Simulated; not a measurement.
# SiNi2: field gradients as cell or settings change, part 4 of 4

More tests of how the quadrupolar parameters of SiNi2 respond to changes of cell, atoms or settings. The cell is a structure deposited in the COD. Its positions were relaxed in an earlier run. Planned: z stretched by +2 %, ions relaxed; z stretched by +3 %, ions relaxed; functional LDA at the relaxed positions; functional PBEsol at the relaxed positions.

DFT, PBE, plane-wave PAW, default files, scalar-relativistic, as far as a step names no other.

## Step 5: Functional PBEsol at the relaxed positions

Contents of input.yaml:

```yaml
crystal:
  lattice:
    - [3.8050014457, 0.0, 0.0]
    - [-1.9025007228, 3.2952279134, 0.0]
    - [0.0, 0.0, 4.89]
  atoms:
    - { symbol: Si, position: [0.3333333333, 0.6666666667, 0.75] }
    - { symbol: Si, position: [0.6666666667, 0.3333333333, 0.25] }
    - { symbol: Ni, position: [0.0, 0.0, 0.0], spin: 1.5 }
    - { symbol: Ni, position: [0.0, 0.0, 0.5], spin: 1.5 }
    - { symbol: Ni, position: [0.3333333333, 0.6666666667, 0.25], spin: 1.5 }
    - { symbol: Ni, position: [0.6666666667, 0.3333333333, 0.75], spin: 1.5 }
magnetization:
  spin_polarized: true
kpoints:
  mp_grid: { grid: [14, 14, 10] }
scf:
  occupations: { method: fermi_dirac, width: 0.05 }
hamiltonian:
  xc: pbesol
  pseudopotentials: { kind: paw }
output:
  forces: true
  stress: true
  populations: true
  efg: { quadrupole_moments_barn: { Ni: 0.162 }, contact_densities: true }
```

The run is started by

```console
$ dft run input.yaml --threads 1 --pin off --max-ram 3072MiB --backend cpu --events-out ev --progress --plain --runs-dir out
```

What it wrote:

```text
Warning: RAYON_NUM_THREADS=1 ignored (pool sized by the plan → 1); use --threads N
Engine: dft, x86_64-unknown-linux-gnu
Pseudopotentials: kind: paw
Pseudopotential: Si, paw, valence charge 4, recommended cutoff 420 eV (normal), Si.paw
Pseudopotential: Ni, paw, valence charge 18, recommended cutoff 420 eV (normal), Ni.paw
Functional definition: PBEsol
  exchange = pbesol_x
  correlation = pbesol_c
Crystal: 6 atoms, lattice volume = 61.313 Å³
Basis set: ecut = 420 eV, 1205 PW (Γ), exchange–correlation on 54×54×72 points (8 copies of the dense FFT grid, shifted against one another)
Bands: 52, of which v1, the nominal top of the filled ones, is band 40 counted from 1 (39 counted from 0)
Symmetry: 24 space group operations
Space group: P63/mmc (ITA 194), of the structure as read, at distance tolerance 3.9e-5 Å
Magnetic group: BNS 194.263 (UNI 1493), of the structure as read, at distance tolerance 3.9e-5 Å
k-points: 144 of 1960
Non-local potential: Si, projectors of the file, l = 0: 2, l = 1: 2, l = 2: 2
Non-local potential: Ni, projectors of the file, l = 0: 3, l = 1: 2, l = 2: 3, l = 3: 1
PAW form: soft (Blöchl's): semilocal exchange-correlation on the pseudo side does not see the compensation charge
PAW frozen core: Si, regenerated for the run's functional, and the local potential with it (the file was generated under x = pbe(κ = 0.804, μ = 0.2195149727645171), c = pbe(β = 0.06672455060314922))
PAW frozen core: Ni, regenerated for the run's functional, and the local potential with it (the file was generated under x = pbe(κ = 0.804, μ = 0.2195149727645171), c = pbe(β = 0.06672455060314922))
PAW one-centre angular grid: Si, 110 points (default); XC on 64 Gauss nodes
PAW one-centre angular grid: Ni, 590 points (default); XC on 64 Gauss nodes
Initial density: superposition of atomic densities (chi_scale 0.1, normalization cell)
Starting moments: Σ|m| = 6 μB on 4 of 6 sites
Initial wavefunctions: pseudopotential atomic-orbital guess
Functional: x = pbesol(κ = 0.804, μ = 0.12345679012345678), c = pbesol(β = 0.046)
SCF iter   1: F=—  HF=-24461.517194 eV  |F-HF|=—  |Δ(HF+E_count)|=         —  Δρ=1.91e-1 (↑1.91e-1 ↓9.42e-2)  dr2=4.47e0  dr2_m=1.10e1  M=1.039 μB ∫|m|=1.327 μB  β_m=0.30  ethr=3.10e-3  ⟨swp⟩=6.4  Hψ=54865  notcnv=0  defer=65
Mixer restart at iter 1: flushing history
preconditioner: auto → Kerker (q_TF=auto, 2.852 Å⁻¹)  [metal: Δε(μ)=0.008 eV  Ē_g=8.905 eV  σ=0.050 eV  W_gap=0.04  n_scr=22 (ndim 8)  ℏωp=32.9 eV  f_vac=0.000  D(μ)=3.49/eV (n_scr^D=34)]
spin=Collinear: Kerker preconditioning applied to the charge; magnetization (m = ρ↑ − ρ↓) channel mixes plain (no charge-response kernel on spin).
SCF iter   2: F=—  HF=-24460.090860 eV  |F-HF|=—  |Δ(HF+E_count)|=    1.43e0  Δρ=1.27e-1 (↑9.58e-2 ↓1.27e-1)  dr2=7.92e-1  dr2_m=6.86e0  M=0.723 μB ∫|m|=0.926 μB  β_m=0.54  ethr=3.10e-3  ⟨swp⟩=2.4  Hψ=24841  notcnv=0  defer=1178
SCF iter   3: F=—  HF=-24464.439549 eV  |F-HF|=—  |Δ(HF+E_count)|=    4.35e0  Δρ=6.78e-2 (↑5.53e-2 ↓6.78e-2)  dr2=4.19e-1  dr2_m=2.08e0  M=0.408 μB ∫|m|=0.535 μB  β_m=0.77  ethr=9.90e-4  ⟨swp⟩=3.0  Hψ=30342  notcnv=0  defer=1178
SCF iter   4: F=—  HF=-24466.645728 eV  |F-HF|=—  |Δ(HF+E_count)|=    2.21e0  Δρ=3.29e-2 (↑3.07e-2 ↓3.29e-2)  dr2=1.76e0  dr2_m=9.99e-3  M=0.028 μB ∫|m|=0.059 μB  β_m=0.72  ethr=5.24e-4  ⟨swp⟩=3.0  Hψ=28840  notcnv=0  defer=1278
SCF iter   5: F=—  HF=-24466.402023 eV  |F-HF|=—  |Δ(HF+E_count)|=   2.44e-1  Δρ=2.28e-2 (↑1.87e-2 ↓2.28e-2)  dr2=7.28e-1  dr2_m=4.05e-3  M=0.018 μB ∫|m|=0.036 μB  β_m=0.55  ethr=5.24e-4  ⟨swp⟩=3.0  Hψ=30766  notcnv=0  defer=1300
SCF iter   6: F=—  HF=-24466.268117 eV  |F-HF|=—  |Δ(HF+E_count)|=   1.34e-1  Δρ=5.87e-3 (↑5.87e-3 ↓3.47e-3)  dr2=1.98e-2  dr2_m=1.36e-3  M=0.013 μB ∫|m|=0.022 μB  β_m=0.78  ethr=5.24e-4  ⟨swp⟩=2.7  Hψ=23708  notcnv=0  defer=1349
SCF iter   7: F=—  HF=-24466.280508 eV  |F-HF|=—  |Δ(HF+E_count)|=   1.24e-2  Δρ=3.73e-3 (↑1.10e-3 ↓3.73e-3)  dr2=7.64e-3  dr2_m=1.48e-3  M=-0.009 μB ∫|m|=0.013 μB  β_m=0.88  ethr=2.47e-5  ⟨swp⟩=2.0  Hψ=24550  notcnv=0  defer=1345
SCF iter   8: F=—  HF=-24466.283092 eV  |F-HF|=—  |Δ(HF+E_count)|=   2.58e-3  Δρ=2.65e-4 (↑2.34e-4 ↓2.65e-4)  dr2=1.03e-4  dr2_m=1.39e-6  M=0.000 μB ∫|m|=0.001 μB  β_m=0.94  ethr=9.54e-6  ⟨swp⟩=2.0  Hψ=22441  notcnv=0  defer=1345
SCF iter   9: F=—  HF=-24466.283095 eV  |F-HF|=—  |Δ(HF+E_count)|=   2.74e-6  Δρ=1.84e-4 (↑1.66e-4 ↓1.84e-4)  dr2=5.47e-5  dr2_m=8.00e-8  M=-0.000 μB ∫|m|=0.000 μB  β_m=0.97  ethr=1.29e-7  ⟨swp⟩=2.0  Hψ=21767  notcnv=0  defer=1345
SCF iter  10: F=—  HF=-24466.283104 eV  |F-HF|=—  |Δ(HF+E_count)|=   8.49e-6  Δρ=3.28e-5 (↑3.28e-5 ↓3.23e-5)  dr2=2.04e-6  dr2_m=1.57e-9  M=-0.000 μB ∫|m|=0.000 μB  β_m=0.84  ethr=6.84e-8  ⟨swp⟩=1.8  Hψ=16476  notcnv=0  defer=1345
SCF iter  11: F=—  HF=-24466.283103 eV  |F-HF|=—  |Δ(HF+E_count)|=   4.41e-7  Δρ=2.11e-5 (↑2.10e-5 ↓2.11e-5)  dr2=7.06e-7  dr2_m=7.37e-10  M=-0.000 μB ∫|m|=0.000 μB  β_m=0.92  ethr=2.55e-9  ⟨swp⟩=2.1  Hψ=22532  notcnv=0  defer=1345
SCF iter  12: F=—  HF=-24466.283103 eV  |F-HF|=—  |Δ(HF+E_count)|=   6.27e-8  Δρ=9.28e-6 (↑8.36e-6 ↓9.28e-6)  dr2=1.22e-7  dr2_m=2.39e-10  M=-0.000 μB ∫|m|=0.000 μB  β_m=0.79  ethr=8.83e-10  ⟨swp⟩=2.1  Hψ=17891  notcnv=0  defer=1345
SCF iter  13: F=—  HF=-24466.283103 eV  |F-HF|=—  |Δ(HF+E_count)|=   1.75e-8  Δρ=1.11e-6 (↑9.15e-7 ↓1.11e-6)  dr2=1.61e-9  dr2_m=9.27e-12  M=-0.000 μB ∫|m|=0.000 μB  β_m=0.90  ethr=1.52e-10  ⟨swp⟩=2.0  Hψ=19534  notcnv=0  defer=1345
SCF iter  14: F=-24466.283103 eV  HF=-24466.283103 eV  |F-HF|=3.06e-10  |Δ(HF+E_count)|=  3.02e-10  Δρ=4.28e-7 (↑4.28e-7 ↓3.96e-7)  dr2=3.44e-10  dr2_m=2.25e-13  M=-0.000 μB ∫|m|=0.000 μB  ethr=2.02e-12  ⟨swp⟩=7.3  Hψ=57543  notcnv=0
SCF 1 converged in 14 iterations: F = -24466.283103 eV  dr2 = 3.44e-10
WARN: the starting moments were not kept: the SCF closed with an absolute magnetisation of 6.4e-7 μB, where they sum to 6 μB in size (4 sites). That is at most 0.1 of that sum. Measured as dr2_m measures the in/out step, that magnetisation stands 1.7e-13 eV from none, at or under the dr2_threshold of 1.0e-7 eV: it is no larger than a step whose dr2_m would equal this threshold. The system may hold no moment; this SCF shows only that its start led to no more than that. To try another start: raise the starting moments (crystal.atoms[].spin, magnetization.per_species, magnetization.initial_magnetization, or on a non-collinear deck that types none of these the spinor_matrix: blocks that start its atoms; where the total moment is fixed, keep their sum and leave initial_magnetization as it is; typed ones take the place of any that the run laid by itself, positive ones on a crystal's lanthanoids without a Hubbard term where scf.initial_density.shell_occupations: [] is typed) or, if the notice of its spin-set hold's release reads "site moments contracting" or "site moments show no strong build", lengthen the hold (scf.mixing.spin_hold: { on: { confirm: 4 } }). Each may lead to a state that holds a moment. A second SCF, from the converged charge density, with the starting moments and any scf.initial_density.shell_occupations laid on it anew, would have followed, and was not run: the deck does not ask for one (magnetization.retry_lost_moments is false, the default). To let it run, set magnetization.retry_lost_moments: true and run the deck again, where that key's refused combinations let it; where memory then withholds it, that run's warning says so.
SCF converged after 14 iterations
Magnetization: -0.0000 μB (40.0000 up, 40.0000 down)
Absolute magnetization: 0.0000 μB (∫|ρ↑−ρ↓|, with the PAW one-centre terms)
Spin contamination: 0.0000 ħ² per cell (⟨S²⟩ above its minimum at these occupations)
Per-site moments (μB) at R_I (Å): [(-4.4086636790057686e-8, 0.9061876761867482), (-4.408663687310451e-8, 0.9061876761867482), (-1.189607866872043e-7, 1.0085625), (-1.1896078699116141e-7, 1.0085625), (7.938315850285398e-8, 0.9061876761867482), (7.938315856629701e-8, 0.9061876761867482)]
Free energy (F): -24466.283103 eV
Harris-Foulkes:  -24466.283103 eV  (|F-HF|=3.06e-10)
Internal energy: -24466.255264 eV  (E = F + TS)
E sigma→0 (E₀):  -24466.269184 eV
Entropy (-TS):   -0.027839 eV (-4.640 meV/atom)
Fermi energy:    18.496515 eV
--- Per-component energies (eV) ---
  E_band       = -1049.290406
  E_kinetic    = 1239.021215
  E_local      = -15538.677157  (includes V_loc(G=0)·N_el)
  E_nonlocal   = 2601.050084
  E_hartree    = 6652.734074
  E_xc         = -458.058030
  E_vxc        = -545.298485  (∫ρ·V_xc dr)
  E_paw        = -7384.082877  (= ΣΔE_a)
  E_vpaw       = -2110.856300  (= ΣTr[D̂ρ^β])
  E_aug_tail   = 0.001973  (compensation charges beyond the density's cutoff)
  E_ewald      = -11579.096823
  E_core_change = 0.852277  (= ΣΔE_core)
  E_smearing   = -0.027839  (= −TS)
  E_closure    = -0.000000  (closes the sum)
  Σ components = -24466.283103   (vs F -24466.283103, Δ=0.00e0)
--- Forces (eV/Å), atoms counted from 1 ---
  atom   1  Si    -0.00000000    -0.00000000     0.00000000
  atom   2  Si     0.00000000     0.00000000    -0.00000000
  atom   3  Ni     0.00000000    -0.00000000    -0.00000000
  atom   4  Ni     0.00000000     0.00000000     0.00000000
  atom   5  Ni    -0.00000000    -0.00000000     0.00000000
  atom   6  Ni     0.00000000     0.00000000    -0.00000000
  max |Σ_I F_I| component: 6.48e-17 eV/Å
--- Stress (GPa, compression-positive) ---
       11.641091       0.000000       0.000000
       -0.000000      11.641091      -0.000000
        0.000000      -0.000000       6.618178
  P = ⅓ Tr σ = 9.9668 GPa (99.668 kbar)
--- PAW observables at the nuclei: V_zz in 10²¹ V/m², potentials from the cell's mean, atoms counted from 1 ---
  atom   1  Si V_zz =    +4.055433   η = 0.0000   by run symmetry: allowed
            electrostatic potential = -1369.414932 V   contact ρ = 12759.307903 e/Å³   contact ρ_s (e/Å³): all electrons -0.000001, valence -0.000001
  atom   2  Si V_zz =    +4.055433   η = 0.0000   by run symmetry: allowed
            electrostatic potential = -1369.414932 V   contact ρ = 12759.307903 e/Å³   contact ρ_s (e/Å³): all electrons -0.000001, valence -0.000001
  atom   3  Ni V_zz =    -1.427352   η = 0.0000   by run symmetry: allowed   C_q = -5.5911 MHz
            electrostatic potential = -3576.641762 V   contact ρ = 130122.884197 e/Å³   contact ρ_s (e/Å³): all electrons +0.000001, valence +0.000000
  atom   4  Ni V_zz =    -1.427352   η = 0.0000   by run symmetry: allowed   C_q = -5.5911 MHz
            electrostatic potential = -3576.641762 V   contact ρ = 130122.884197 e/Å³   contact ρ_s (e/Å³): all electrons +0.000001, valence +0.000000
  atom   5  Ni V_zz =    +1.354755   η = 0.0000   by run symmetry: allowed   C_q = +5.3068 MHz
            electrostatic potential = -3576.490722 V   contact ρ = 130131.485069 e/Å³   contact ρ_s (e/Å³): all electrons +0.000000, valence +0.000001
  atom   6  Ni V_zz =    +1.354755   η = 0.0000   by run symmetry: allowed   C_q = +5.3068 MHz
            electrostatic potential = -3576.490722 V   contact ρ = 130131.485069 e/Å³   contact ρ_s (e/Å³): all electrons +0.000000, valence +0.000001
--- Band table (eV; the first three rows and the last of 288) ---
  k-point 0 ↑: bands = ["-84.8730", "-84.8716", "-84.6251", "-84.6113", "-45.5027", "-45.5027", "-45.4968", "-45.4968", "-45.3425", "-45.3388", "-45.2751", "-45.1656", "-45.1656", "-45.1596", "-45.1596", "-45.1263", "5.3289", "9.9392", "11.5723", "13.0124", "13.0124", "14.2355", "14.2355", "14.2829", "14.3890", "14.3890", "14.9776", "14.9776", "16.3196", "16.3196", "16.4990", "16.9895", "16.9895", "17.0264", "17.0264", "17.1254", "17.8362", "17.8362", "18.6168", "21.3474", "21.3474", "21.5020", "21.5667", "21.5667", "21.9176", "22.9246", "22.9246", "24.5569", "26.9585", "26.9585", "28.0485", "28.0485"]
  k-point 1 ↑: bands = ["-84.8730", "-84.8716", "-84.6248", "-84.6116", "-45.5026", "-45.5026", "-45.4970", "-45.4970", "-45.3426", "-45.3389", "-45.2713", "-45.1654", "-45.1654", "-45.1598", "-45.1598", "-45.1299", "5.3914", "9.5848", "11.8845", "13.0260", "13.0260", "14.0908", "14.0908", "14.2945", "14.5180", "14.5180", "14.9740", "14.9740", "16.3613", "16.3613", "16.4782", "16.9876", "16.9876", "17.0262", "17.0262", "17.1561", "17.8025", "17.8025", "18.7071", "21.4127", "21.4127", "21.5002", "21.5815", "21.5815", "21.8174", "22.8536", "22.8536", "24.6643", "26.2938", "26.2938", "28.5865", "28.5865"]
  k-point 2 ↑: bands = ["-84.8729", "-84.8717", "-84.6238", "-84.6126", "-45.5022", "-45.5022", "-45.4974", "-45.4974", "-45.3427", "-45.3394", "-45.2605", "-45.1650", "-45.1650", "-45.1602", "-45.1602", "-45.1404", "5.5778", "8.8961", "12.4525", "13.0669", "13.0669", "13.8886", "13.8886", "14.3117", "14.6734", "14.6734", "14.9656", "14.9656", "16.4322", "16.4787", "16.4787", "16.9834", "16.9834", "17.0256", "17.0256", "17.1665", "17.7045", "17.7045", "19.0492", "21.5082", "21.5888", "21.6067", "21.6067", "21.6268", "21.6268", "22.6728", "22.6728", "24.8756", "25.3534", "25.3534", "28.0716", "28.1605"]
  k-point 143 ↓: bands = ["-84.8718", "-84.8718", "-84.6187", "-84.6187", "-45.5036", "-45.5036", "-45.5008", "-45.5008", "-45.3461", "-45.3461", "-45.1977", "-45.1977", "-45.1672", "-45.1672", "-45.1529", "-45.1529", "9.3678", "9.3678", "11.3727", "11.3727", "12.3617", "12.3617", "14.2869", "14.2869", "15.0632", "15.0632", "15.3807", "15.3807", "15.7650", "15.7650", "16.0452", "16.0452", "16.6925", "16.6925", "17.0066", "17.0066", "17.0351", "17.0351", "17.3435", "17.3435", "18.3163", "18.3163", "24.1062", "24.1062", "24.8084", "24.8084", "26.4012", "26.4012", "27.2810", "27.2810", "27.9401", "27.9401"]
--- Löwdin populations: 6 sites ---
  site symbol       q [e]    m [muB]
     0     Si      4.4061    -0.0000
     1     Si      4.4061    -0.0000
     2     Ni     17.5517    -0.0000
     3     Ni     17.5517    -0.0000
     4     Ni     17.5931     0.0000
     5     Ni     17.5931     0.0000
  spilling = 0.011230 (of n_electrons = 80.000000)
```

It took 55 s on 1 thread of Intel Xeon 6975P-C (Granite Rapids), shared host; peak memory 0.93 GiB.

State: no gap over 0.1 eV on the mesh, largest force 0.000 eV/Å, pressure 10.0 GPa.

Beside the values of step 2 (V_zz in 10²¹ V/m²):

```
site  atoms  V_zz, changed cell  V_zz, PBEsol  η, changed cell  η, PBEsol
  Si   1, 2                4.48          4.06             0.00       0.00
 Ni3   3, 4               -0.98         -1.43             0.00       0.00
 Ni5   5, 6                1.13          1.35             0.00       0.00
```

The sizes of the gradients above 0.15 moved by 20 % in the median, 46 % at the site that moves most (small gradients counted from 0.15; Ni3, -0.98 to -1.43). The two runs have different cells, so this isn't the effect of the setting alone.

## Step 6: Simulated spectra, from step 5


⁶¹Ni (I = 3/2, Q = 162.0 mb) in zero field: pure quadrupole lines, for atoms at rest. Strengths are squared matrix elements for a powder, against the strongest line of the same site.

```
site  count  line (MHz)  strength
 Ni3      2        2.80      1.00
 Ni5      2        2.65      1.00
```

## Step 7: Outcome

The summary covers parts 1 to 4.

| quantity | value |
| --- | --- |
| state (step 1) | no gap over 0.1 eV on the mesh, largest force 0.000 eV/Å, pressure 18.7 GPa |
| V_zz by site, step 1 (10²¹ V/m²) | Si 4.02, Ni3 -1.54, Ni5 1.16 |
| largest C_Q in size, step 1 | 6.05 MHz, ⁶¹Ni at Ni3 |
| step 3 (z stretched by +3 %, ions relaxed) against step 2 | 11 % in the median, 20 % at the site that moves most (small gradients counted from 0.15; Ni3, -0.98 to -0.79) |

In words: Site Si (11 Ni at 2.20–2.51 Å) carries the largest gradient. For step 5: the highest ⁶¹Ni quadrupole line lies at 2.80 MHz, for nuclei at rest; thermal motion mostly lowers such lines a little. At this cell the PBE pressure is 19 GPa, so with PBE the cell would grow if it were relaxed. The run finds no gap above 0.1 eV, so the gradients can move by 10 % or more with the k-mesh. In separate tests V_zz from these PAW files lay typically within 2 to 3 % of all-electron values, with misses above 10 % on Ni. The start moments die out, and the run ends without spin.
